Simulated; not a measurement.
# BePd: phonon spectrum

Aim: for BePd, relax to small forces and stress and compute the phonon dispersion and the harmonic thermodynamics.

Computed with an electronic-structure code (DFT PBEsol, scalar-relativistic, plane waves, PAW, unless a step's input says otherwise).

1 further run of the same task is left out (set aside as unsound or not needed).

## Step 1: The structure to begin with

Symmetry: Pm-3m, No. 221, cubic system. Conventional cell: a = 2.798 Å, b = 2.798 Å, c = 2.798 Å, α = 90.00°, β = 90.00°, γ = 90.00°. Be (site symmetry m-3m) is surrounded by 8 Pd at 2.42 Å. Pd (site symmetry m-3m) is surrounded by 8 Be at 2.42 Å.

Coordinates:

```
Be Pd
1.0
     2.79764    0.00000    0.00000
     0.00000    2.79764    0.00000
     0.00000    0.00000    2.79764
Be Pd
1 1
Direct
  0.00000 0.00000 0.00000
  0.50000 0.50000 0.50000
```

This cell was relaxed beforehand with the same method: volume 10.95 Å³/atom, gap on the mesh none (metal).

## Step 2: Relaxing to 0.001 eV/Å, with the smearing for a metal

Response functions are second derivatives at a minimum, so forces and stress are first brought close to zero on the mesh and occupations that the response runs use.

input.yaml reads:

```yaml
crystal:
  lattice:
    - [2.7976391298, 0.0, 0.0]
    - [0.0, 2.7976391298, 0.0]
    - [0.0, 0.0, 2.7976391298]
  atoms:
    - { symbol: Be, position: [0.0, 0.0, 0.0] }
    - { symbol: Pd, position: [0.5, 0.5, 0.5] }
basis:
  ecutwfc: 420
kpoints:
  mp_grid: { grid: [16, 16, 16] }
hamiltonian:
  xc: pbesol
scf:
  occupations: { method: fermi_dirac, width: 0.15 }
output:
  forces: true
  stress: true
  eigenvalues: true
relax:
  adjacent_minimum: "off"
  f_tol: 0.001
  max_steps: 60
  cell: { stress_tol: 0.01 }
```

Run with:

```sh
> dft run input.yaml --threads 1 --pin off --max-ram 2560MiB --backend cpu --events-out ev --progress --plain --runs-dir out
```

Output:

```text
Warning: RAYON_NUM_THREADS=1 ignored (pool sized by the plan → 1); use --threads N
Engine: dft, aarch64-unknown-linux-gnu
Pseudopotentials: kind: paw
Pseudopotential: Be, paw, valence charge 2, recommended cutoff 420 eV (normal), Be.paw
Pseudopotential: Pd, paw, valence charge 18, recommended cutoff 420 eV (normal), Pd.paw
Functional definition: PBEsol
  exchange = pbesol_x
  correlation = pbesol_c
Crystal: 2 atoms, lattice volume = 21.897 Å³
Basis set: ecut = 420 eV, 437 PW (Γ), exchange–correlation on 40×40×40 points (8 copies of the dense FFT grid, shifted against one another)
Bands: 14, of which v1, the nominal top of the filled ones, is band 10 counted from 1 (9 counted from 0)
Symmetry: 48 space group operations
Space group: Pm-3m (ITA 221), of the structure as read, at distance tolerance 2.8e-5 Å
k-points: 165 of 4096
Non-local potential: Be, projectors of the file, l = 0: 2, l = 1: 2, l = 2: 1
Non-local potential: Pd, projectors of the file, l = 0: 2, l = 1: 2, l = 2: 2, l = 3: 1
PAW form: soft (Blöchl's): semilocal exchange-correlation on the pseudo side does not see the compensation charge
PAW frozen core: Be, regenerated for the run's functional, and the local potential with it (the file was generated under x = pbe(κ = 0.804, μ = 0.2195149727645171), c = pbe(β = 0.06672455060314922))
PAW frozen core: Pd, regenerated for the run's functional, and the local potential with it (the file was generated under x = pbe(κ = 0.804, μ = 0.2195149727645171), c = pbe(β = 0.06672455060314922))
PAW one-centre angular grid: Be, 110 points (default); XC on 64 Gauss nodes
PAW one-centre angular grid: Pd, 590 points (default); XC on 64 Gauss nodes
Initial density: superposition of atomic densities (neutral atoms: chi_scale 0, normalization atom), corrected by the library's trained network
Initial wavefunctions: pseudopotential atomic-orbital guess
Functional: x = pbesol(κ = 0.804, μ = 0.12345679012345678), c = pbesol(β = 0.046)
SCF iter   1: F=—  HF=-6998.277030 eV  |F-HF|=—  |Δ(HF+E_count)|=         —  Δρ=8.62e-3  dr2=1.62e-2  ethr=1.77e-3  ⟨swp⟩=5.0  Hψ=12972  notcnv=0
preconditioner: auto → none  [metal: Δε(μ)=0.012 eV  Ē_g=10.905 eV  σ=0.150 eV  W_gap=0.02  n_scr=6 (ndim 8)  ℏωp=27.5 eV  f_vac=0.000  D(μ)=0.67/eV (n_scr^D=6)  sad-step TF]
SCF iter   2: F=—  HF=-6998.274100 eV  |F-HF|=—  |Δ(HF+E_count)|=   2.93e-3  Δρ=4.49e-3  dr2=4.76e-3  ethr=8.10e-5  ⟨swp⟩=1.0  Hψ=3630  notcnv=0
SCF iter   3: F=—  HF=-6998.273014 eV  |F-HF|=—  |Δ(HF+E_count)|=   1.09e-3  Δρ=2.32e-4  dr2=6.84e-6  ethr=2.38e-5  ⟨swp⟩=2.6  Hψ=3243  notcnv=0
SCF iter   4: F=—  HF=-6998.272987 eV  |F-HF|=—  |Δ(HF+E_count)|=   2.72e-5  Δρ=3.65e-5  dr2=7.91e-8  ethr=3.42e-8  ⟨swp⟩=2.7  Hψ=4054  notcnv=0
iter 5 did not close the SCF: its close was put off for the readings that it lacked (scf_convergence_deferred on its scf_iter line)
SCF iter   5: F=-6998.272987 eV  HF=-6998.272987 eV  |F-HF|=1.48e-10  |Δ(HF+E_count)|=   8.28e-8  Δρ=2.42e-6  dr2=4.97e-10  ethr=3.96e-10  ⟨swp⟩=2.4  Hψ=3507  notcnv=0
SCF iter   6: F=-6998.272987 eV  HF=-6998.272987 eV  |F-HF|=0.00e0  |Δ(HF+E_count)|=  2.55e-10  Δρ=1.18e-7  dr2=1.24e-12  ethr=2.49e-12  ⟨swp⟩=1.0  Hψ=6953  notcnv=0
SCF 1 converged in 6 iterations: F = -6998.272987 eV  dr2 = 1.24e-12
relax step   1: F+E_penalty+E_count = -6998.27298681 eV  Δ(F+E_penalty+E_count) = +0.000e0 eV  max|allowed force component| = 4.580e-29 eV/Å  Δτ_max = 0.0000 Å  P = +0.226 GPa  Ω = 21.897 Å³  (6 SCF iters, dr2 threshold 1.00e-7 eV, accepted)
Crystal: 2 atoms, lattice volume = 21.926 Å³
Initial density: handed on by an earlier stage of this run
Initial wavefunctions: those handed on with the density
iter 1 solved again at ethr=1.72e-7 eV; its pass at ethr=3.10e-3 eV (dr2=3.45e-5 eV) is discarded
SCF iter   1: F=—  HF=-6998.273031 eV  |F-HF|=—  |Δ(HF+E_count)|=         —  Δρ=3.32e-4  dr2=3.70e-5  ethr=1.72e-7  ⟨swp⟩=1.0  Hψ=12293  notcnv=0
preconditioner: auto → none  [metal: Δε(μ)=0.011 eV  Ē_g=10.933 eV  σ=0.150 eV  W_gap=0.02  n_scr=6 (ndim 8)  ℏωp=27.5 eV  f_vac=0.000  D(μ)=0.68/eV (n_scr^D=6)]
SCF iter   2: F=—  HF=-6998.272997 eV  |F-HF|=—  |Δ(HF+E_count)|=   3.39e-5  Δρ=9.21e-5  dr2=2.24e-6  ethr=1.72e-7  ⟨swp⟩=1.3  Hψ=2511  notcnv=0
iter 3 did not close the SCF: its close was put off for the readings that it lacked (scf_convergence_deferred on its scf_iter line)
SCF iter   3: F=-6998.272997 eV  HF=-6998.272997 eV  |F-HF|=6.14e-8  |Δ(HF+E_count)|=   6.97e-7  Δρ=1.92e-5  dr2=9.24e-8  ethr=1.12e-8  ⟨swp⟩=1.8  Hψ=2717  notcnv=0
iter 4 did not close the SCF: its close was put off for the readings that it lacked (scf_convergence_deferred on its scf_iter line)
SCF iter   4: F=-6998.272997 eV  HF=-6998.272997 eV  |F-HF|=1.07e-10  |Δ(HF+E_count)|=   2.03e-8  Δρ=2.61e-6  dr2=5.12e-10  ethr=4.62e-10  ⟨swp⟩=2.1  Hψ=2929  notcnv=0
iter 5 did not close the SCF: its close was put off for the readings that it lacked (scf_convergence_deferred on its scf_iter line)
SCF iter   5: F=-6998.272997 eV  HF=-6998.272997 eV  |F-HF|=1.82e-12  |Δ(HF+E_count)|=  1.74e-10  Δρ=1.58e-7  dr2=3.19e-12  ethr=2.56e-12  ⟨swp⟩=1.7  Hψ=3212  notcnv=0
SCF iter   6: F=-6998.272997 eV  HF=-6998.272997 eV  |F-HF|=9.09e-13  |Δ(HF+E_count)|=    0.00e0  Δρ=1.07e-8  dr2=6.36e-15  ethr=1.00e-12  ⟨swp⟩=1.0  Hψ=5280  notcnv=0
SCF 2 converged in 6 iterations: F = -6998.272997 eV  dr2 = 6.36e-15
relax step   2: F+E_penalty+E_count = -6998.27299669 eV  Δ(F+E_penalty+E_count) = -9.882e-6 eV  max|allowed force component| = 1.118e-30 eV/Å  Δτ_max = 0.0000 Å  P = -0.033 GPa  Ω = 21.926 Å³  energy of the carried Pulay correction = -8.089e-6 eV  (6 SCF iters, dr2 threshold 1.28e-7 eV, accepted)
Crystal: 2 atoms, lattice volume = 21.923 Å³
iter 1 solved again at ethr=2.69e-9 eV; its pass at ethr=3.10e-3 eV (dr2=5.37e-7 eV) is discarded
SCF iter   1: F=—  HF=-6998.273024 eV  |F-HF|=—  |Δ(HF+E_count)|=         —  Δρ=4.15e-5  dr2=5.76e-7  ethr=2.69e-9  ⟨swp⟩=1.0  Hψ=12294  notcnv=0
preconditioner: auto → none  [metal: Δε(μ)=0.011 eV  Ē_g=10.931 eV  σ=0.150 eV  W_gap=0.02  n_scr=6 (ndim 8)  ℏωp=27.5 eV  f_vac=0.000  D(μ)=0.68/eV (n_scr^D=6)]
SCF iter   2: F=—  HF=-6998.272998 eV  |F-HF|=—  |Δ(HF+E_count)|=   2.56e-5  Δρ=1.19e-5  dr2=3.92e-8  ethr=2.69e-9  ⟨swp⟩=1.4  Hψ=2576  notcnv=0
iter 3 did not close the SCF: its close was put off for the readings that it lacked (scf_convergence_deferred on its scf_iter line)
SCF iter   3: F=-6998.272998 eV  HF=-6998.272998 eV  |F-HF|=8.29e-10  |Δ(HF+E_count)|=   1.22e-8  Δρ=2.27e-6  dr2=1.26e-9  ethr=1.96e-10  ⟨swp⟩=1.8  Hψ=2709  notcnv=0
iter 4 did not close the SCF: its close was put off for the readings that it lacked (scf_convergence_deferred on its scf_iter line)
SCF iter   4: F=-6998.272998 eV  HF=-6998.272998 eV  |F-HF|=2.73e-12  |Δ(HF+E_count)|=  2.72e-10  Δρ=3.26e-7  dr2=8.17e-12  ethr=6.31e-12  ⟨swp⟩=2.1  Hψ=2930  notcnv=0
iter 5 did not close the SCF: its close was put off for the readings that it lacked (scf_convergence_deferred on its scf_iter line)
SCF iter   5: F=-6998.272998 eV  HF=-6998.272998 eV  |F-HF|=1.82e-12  |Δ(HF+E_count)|=  4.55e-12  Δρ=2.09e-8  dr2=9.87e-14  ethr=1.00e-12  ⟨swp⟩=1.0  Hψ=2310  notcnv=0
iter 6 did not close the SCF: its close was put off for the readings that it lacked (scf_convergence_deferred on its scf_iter line)
SCF iter   6: F=-6998.272998 eV  HF=-6998.272998 eV  |F-HF|=2.73e-12  |Δ(HF+E_count)|=  9.09e-13  Δρ=2.54e-9  dr2=8.37e-16  ethr=1.00e-12  ⟨swp⟩=1.0  Hψ=2310  notcnv=0
SCF iter   7: F=-6998.272998 eV  HF=-6998.272998 eV  |F-HF|=2.73e-12  |Δ(HF+E_count)|=  2.73e-12  Δρ=2.42e-10  dr2=1.00e-17  ethr=1.00e-12  ⟨swp⟩=1.0  Hψ=5280  notcnv=0
SCF 3 converged in 7 iterations: F = -6998.272998 eV  dr2 = 1.00e-17
relax step   3: F+E_penalty+E_count = -6998.27299810 eV  Δ(F+E_penalty+E_count) = -1.413e-6 eV  max|allowed force component| = 1.372e-29 eV/Å  Δτ_max = 0.0000 Å  P = -0.000 GPa  Ω = 21.923 Å³  energy of the carried Pulay correction = -7.063e-6 eV  (7 SCF iters, dr2 threshold 2.70e-9 eV, accepted)
Initial wavefunctions: pseudopotential atomic-orbital guess (no wavefunctions were taken with the density)
iter 1 solved again at ethr=5.03e-8 eV; its pass at ethr=3.10e-3 eV (dr2=1.01e-5 eV) is discarded
SCF iter   1: F=—  HF=-6998.273033 eV  |F-HF|=—  |Δ(HF+E_count)|=         —  Δρ=1.31e-6  dr2=2.15e-10  ethr=5.03e-8  ⟨swp⟩=2.8  Hψ=18654  notcnv=0
eigensolver tolerance schedule: the retry pair's looser diagonalisation over-reported the residual by 46830.31 of it (diagonalisation noise at 3.15 of the residual, at the tolerance the schedule requests for it); recorded, not acted on — ethr = c·dr2/N_el stays at c = 1.0e-1
SCF iter   2: F=—  HF=-6998.273003 eV  |F-HF|=—  |Δ(HF+E_count)|=   2.95e-5  Δρ=9.38e-7  dr2=1.04e-10  ethr=1.07e-12  ⟨swp⟩=2.9  Hψ=4604  notcnv=0
SCF iter   3: F=—  HF=-6998.273003 eV  |F-HF|=—  |Δ(HF+E_count)|=  1.64e-11  Δρ=5.12e-7  dr2=1.97e-11  ethr=5.22e-13 (applied; sched 1.00e-12)  ⟨swp⟩=1.0  Hψ=2340  notcnv=0
iter 4 did not close the SCF: its close was put off for the readings that it lacked (scf_convergence_deferred on its scf_iter line)
SCF iter   4: F=-6998.273003 eV  HF=-6998.273003 eV  |F-HF|=2.73e-12  |Δ(HF+E_count)|=  9.09e-13  Δρ=6.33e-8  dr2=4.73e-13  ethr=9.86e-14 (applied; sched 1.00e-12)  ⟨swp⟩=2.1  Hψ=2875  notcnv=0
iter 5 did not close the SCF: its close was put off for the readings that it lacked (scf_convergence_deferred on its scf_iter line)
SCF iter   5: F=-6998.273003 eV  HF=-6998.273003 eV  |F-HF|=2.73e-12  |Δ(HF+E_count)|=    0.00e0  Δρ=2.15e-8  dr2=1.19e-13  ethr=4.00e-15 (applied; sched 1.00e-12)  ⟨swp⟩=2.8  Hψ=3963  notcnv=0
iter 6 did not close the SCF: its close was put off for the readings that it lacked (scf_convergence_deferred on its scf_iter line)
SCF iter   6: F=-6998.273003 eV  HF=-6998.273003 eV  |F-HF|=9.09e-13  |Δ(HF+E_count)|=  9.09e-13  Δρ=3.67e-9  dr2=3.19e-15  ethr=4.00e-15 (applied; sched 1.00e-12)  ⟨swp⟩=1.0  Hψ=2310  notcnv=0
iter 7 did not close the SCF: its close was put off for the readings that it lacked (scf_convergence_deferred on its scf_iter line)
SCF iter   7: F=-6998.273003 eV  HF=-6998.273003 eV  |F-HF|=9.09e-13  |Δ(HF+E_count)|=    0.00e0  Δρ=7.07e-10  dr2=1.21e-16  ethr=4.00e-15 (applied; sched 1.00e-12)  ⟨swp⟩=1.0  Hψ=2310  notcnv=0
SCF iter   8: F=-6998.273003 eV  HF=-6998.273003 eV  |F-HF|=3.64e-12  |Δ(HF+E_count)|=  1.82e-12  Δρ=1.35e-10  dr2=4.19e-18  ethr=1.00e-12  ⟨swp⟩=1.0  Hψ=5281  notcnv=0
SCF 4 converged in 8 iterations: F = -6998.273003 eV  dr2 = 4.19e-18
relax step   4: F+E_penalty+E_count = -6998.27300317 eV  Δ(F+E_penalty+E_count) = -5.073e-6 eV  max|allowed force component| = 2.087e-30 eV/Å  Δτ_max = 0.0000 Å  P = -0.000 GPa  Ω = 21.923 Å³  stress off target by 1.09e-4 GPa  SCF on the basis re-selected at this cell (its energy is not comparable with the rows above)  (8 SCF iters)
basis re-selected at this cell: Δ(F+E_penalty+E_count) = -5.073e-6 eV, ΔP = -0.000 GPa vs the last step (what re-selecting the basis moved, of the pressure what is left beyond the Pulay correction that the steps carried, after the strain that the cell walked since its last selection, with what the two solves' SCF thresholds leave and, on support functions, any second-order correction that the steps lacked; it is no measure of the basis error at this ecutwfc). This SCF's stress stands 1.09e-4 GPa from its target on what of the cell is left free (relax.cell.stress_tol is 1.00e-2 GPa) and its largest allowed force component is 2.09e-30 eV/Å (relax.f_tol is 1.00e-3 eV/Å): within both
SCF converged after 8 iterations
Free energy (F): -6998.273003 eV
Harris-Foulkes:  -6998.273003 eV  (|F-HF|=3.64e-12)
Internal energy: -6998.224574 eV  (E = F + TS)
E sigma→0 (E₀):  -6998.248789 eV
Entropy (-TS):   -0.048429 eV (-24.215 meV/atom)
Fermi energy:    17.119480 eV
--- Per-component energies (eV) ---
  E_band       = -186.554638
  E_kinetic    = 534.561686
  E_local      = -2185.773911  (includes V_loc(G=0)·N_el)
  E_nonlocal   = 221.981618
  E_hartree    = 903.348357
  E_xc         = -188.509940
  E_vxc        = -233.631535  (∫ρ·V_xc dr)
  E_paw        = -3741.538689  (= ΣΔE_a)
  E_vpaw       = -330.389428  (= ΣTr[D̂ρ^β])
  E_aug_tail   = 0.000218  (compensation charges beyond the density's cutoff)
  E_ewald      = -2542.605969
  E_core_change = 0.312055  (= ΣΔE_core)
  E_smearing   = -0.048429  (= −TS)
  E_closure    = 0.000000  (closes the sum)
  Σ components = -6998.273003   (vs F -6998.273003, Δ=0.00e0)
--- Forces (eV/Å), atoms counted from 1 ---
  atom   1  Be    -0.00000000    -0.00000000     0.00000000
  atom   2  Pd    -0.00000000    -0.00000000     0.00000000
  max |Σ_I F_I| component: 4.24e-30 eV/Å
--- Stress (GPa, compression-positive) ---
       -0.000109       0.000000      -0.000000
        0.000000      -0.000109       0.000000
        0.000000       0.000000      -0.000109
  P = ⅓ Tr σ = -0.0001 GPa (-0.001 kbar)
--- Band table (eV; the first three rows and the last of 165) ---
  k-point 0: bands = ["-68.2635", "-33.9188", "-33.9188", "-33.9188", "7.3270", "11.4194", "11.4194", "14.7809", "14.7809", "14.7809", "22.5294", "22.5294", "22.5294", "31.5051"]
  k-point 1: bands = ["-68.2629", "-33.9261", "-33.9182", "-33.9182", "7.4036", "11.4371", "11.4599", "14.7025", "14.7025", "14.7864", "22.2319", "22.6768", "22.6768", "31.3679"]
  k-point 2: bands = ["-68.2613", "-33.9470", "-33.9164", "-33.9164", "7.6275", "11.4879", "11.5763", "14.4906", "14.4906", "14.8020", "21.4726", "23.0967", "23.0967", "30.9905"]
  k-point 164: bands = ["-68.2190", "-34.0682", "-34.0682", "-34.0682", "10.6147", "10.6147", "10.6147", "15.9208", "15.9208", "21.9450", "22.7406", "22.7406", "22.7406", "23.9683"]
--- Relaxed structure (3 steps of the walk, 3 accepted, 1 SCFs on fresh bases) ---
  F+E_penalty+E_count = -6998.27300317 eV   max|allowed force component| = 2.087e-30 eV/Å   (the final SCF, on the basis selected at the relaxed cell)
  cell:  # Å, volume = 21.9225 Å³
    - [2.798746727181184, 2.6481536735324493e-34, 1.6049416203226965e-35]
    - [2.6481536735324493e-34, 2.798746727181184, 0.0]
    - [0.0, 0.0, 2.798746727181184]
  atoms:
    - { symbol: Be, position: [-1.344555801573127e-36, -1.3445558015522568e-37, -1.7927410687406902e-37] }
    - { symbol: Pd, position: [0.5, 0.5, 0.5] }
```

Run time: 10 s. Hardware: 1 thread of Arm Neoverse V2, shared host; peak memory 0.33 GiB.

Relaxation path:

```csv
step,energy from step 1 (eV/cell),largest force component (eV/Å),pressure (GPa),volume (Å³)
1,0.0000,0.0000,0.23,21.90
2,0.0000,0.0000,-0.03,21.93
3,0.0000,0.0000,0.00,21.92
4,0.0000,0.0000,0.00,21.92
```

Step 1 is the start. Step 4 repeats the geometry before it on a plane-wave basis chosen anew for that cell, so its energy need not be comparable with the rows above.

|  | before | after | change |
| --- | --- | --- | --- |
| a (Å) | 2.798 | 2.799 | 0.0 % |
| b (Å) | 2.798 | 2.799 | 0.0 % |
| c (Å) | 2.798 | 2.799 | 0.0 % |
| volume (Å³/atom) | 10.95 | 10.96 | +0.1 % |
| shortest distance (Å) | 2.423 | 2.424 | 0.0 % |
| space group (0.01 Å) | Pm-3m | Pm-3m | same |

Forces and stress were held to the start's 48 operations: a distortion of lower symmetry was not tested.

[end of part 1 of 2]
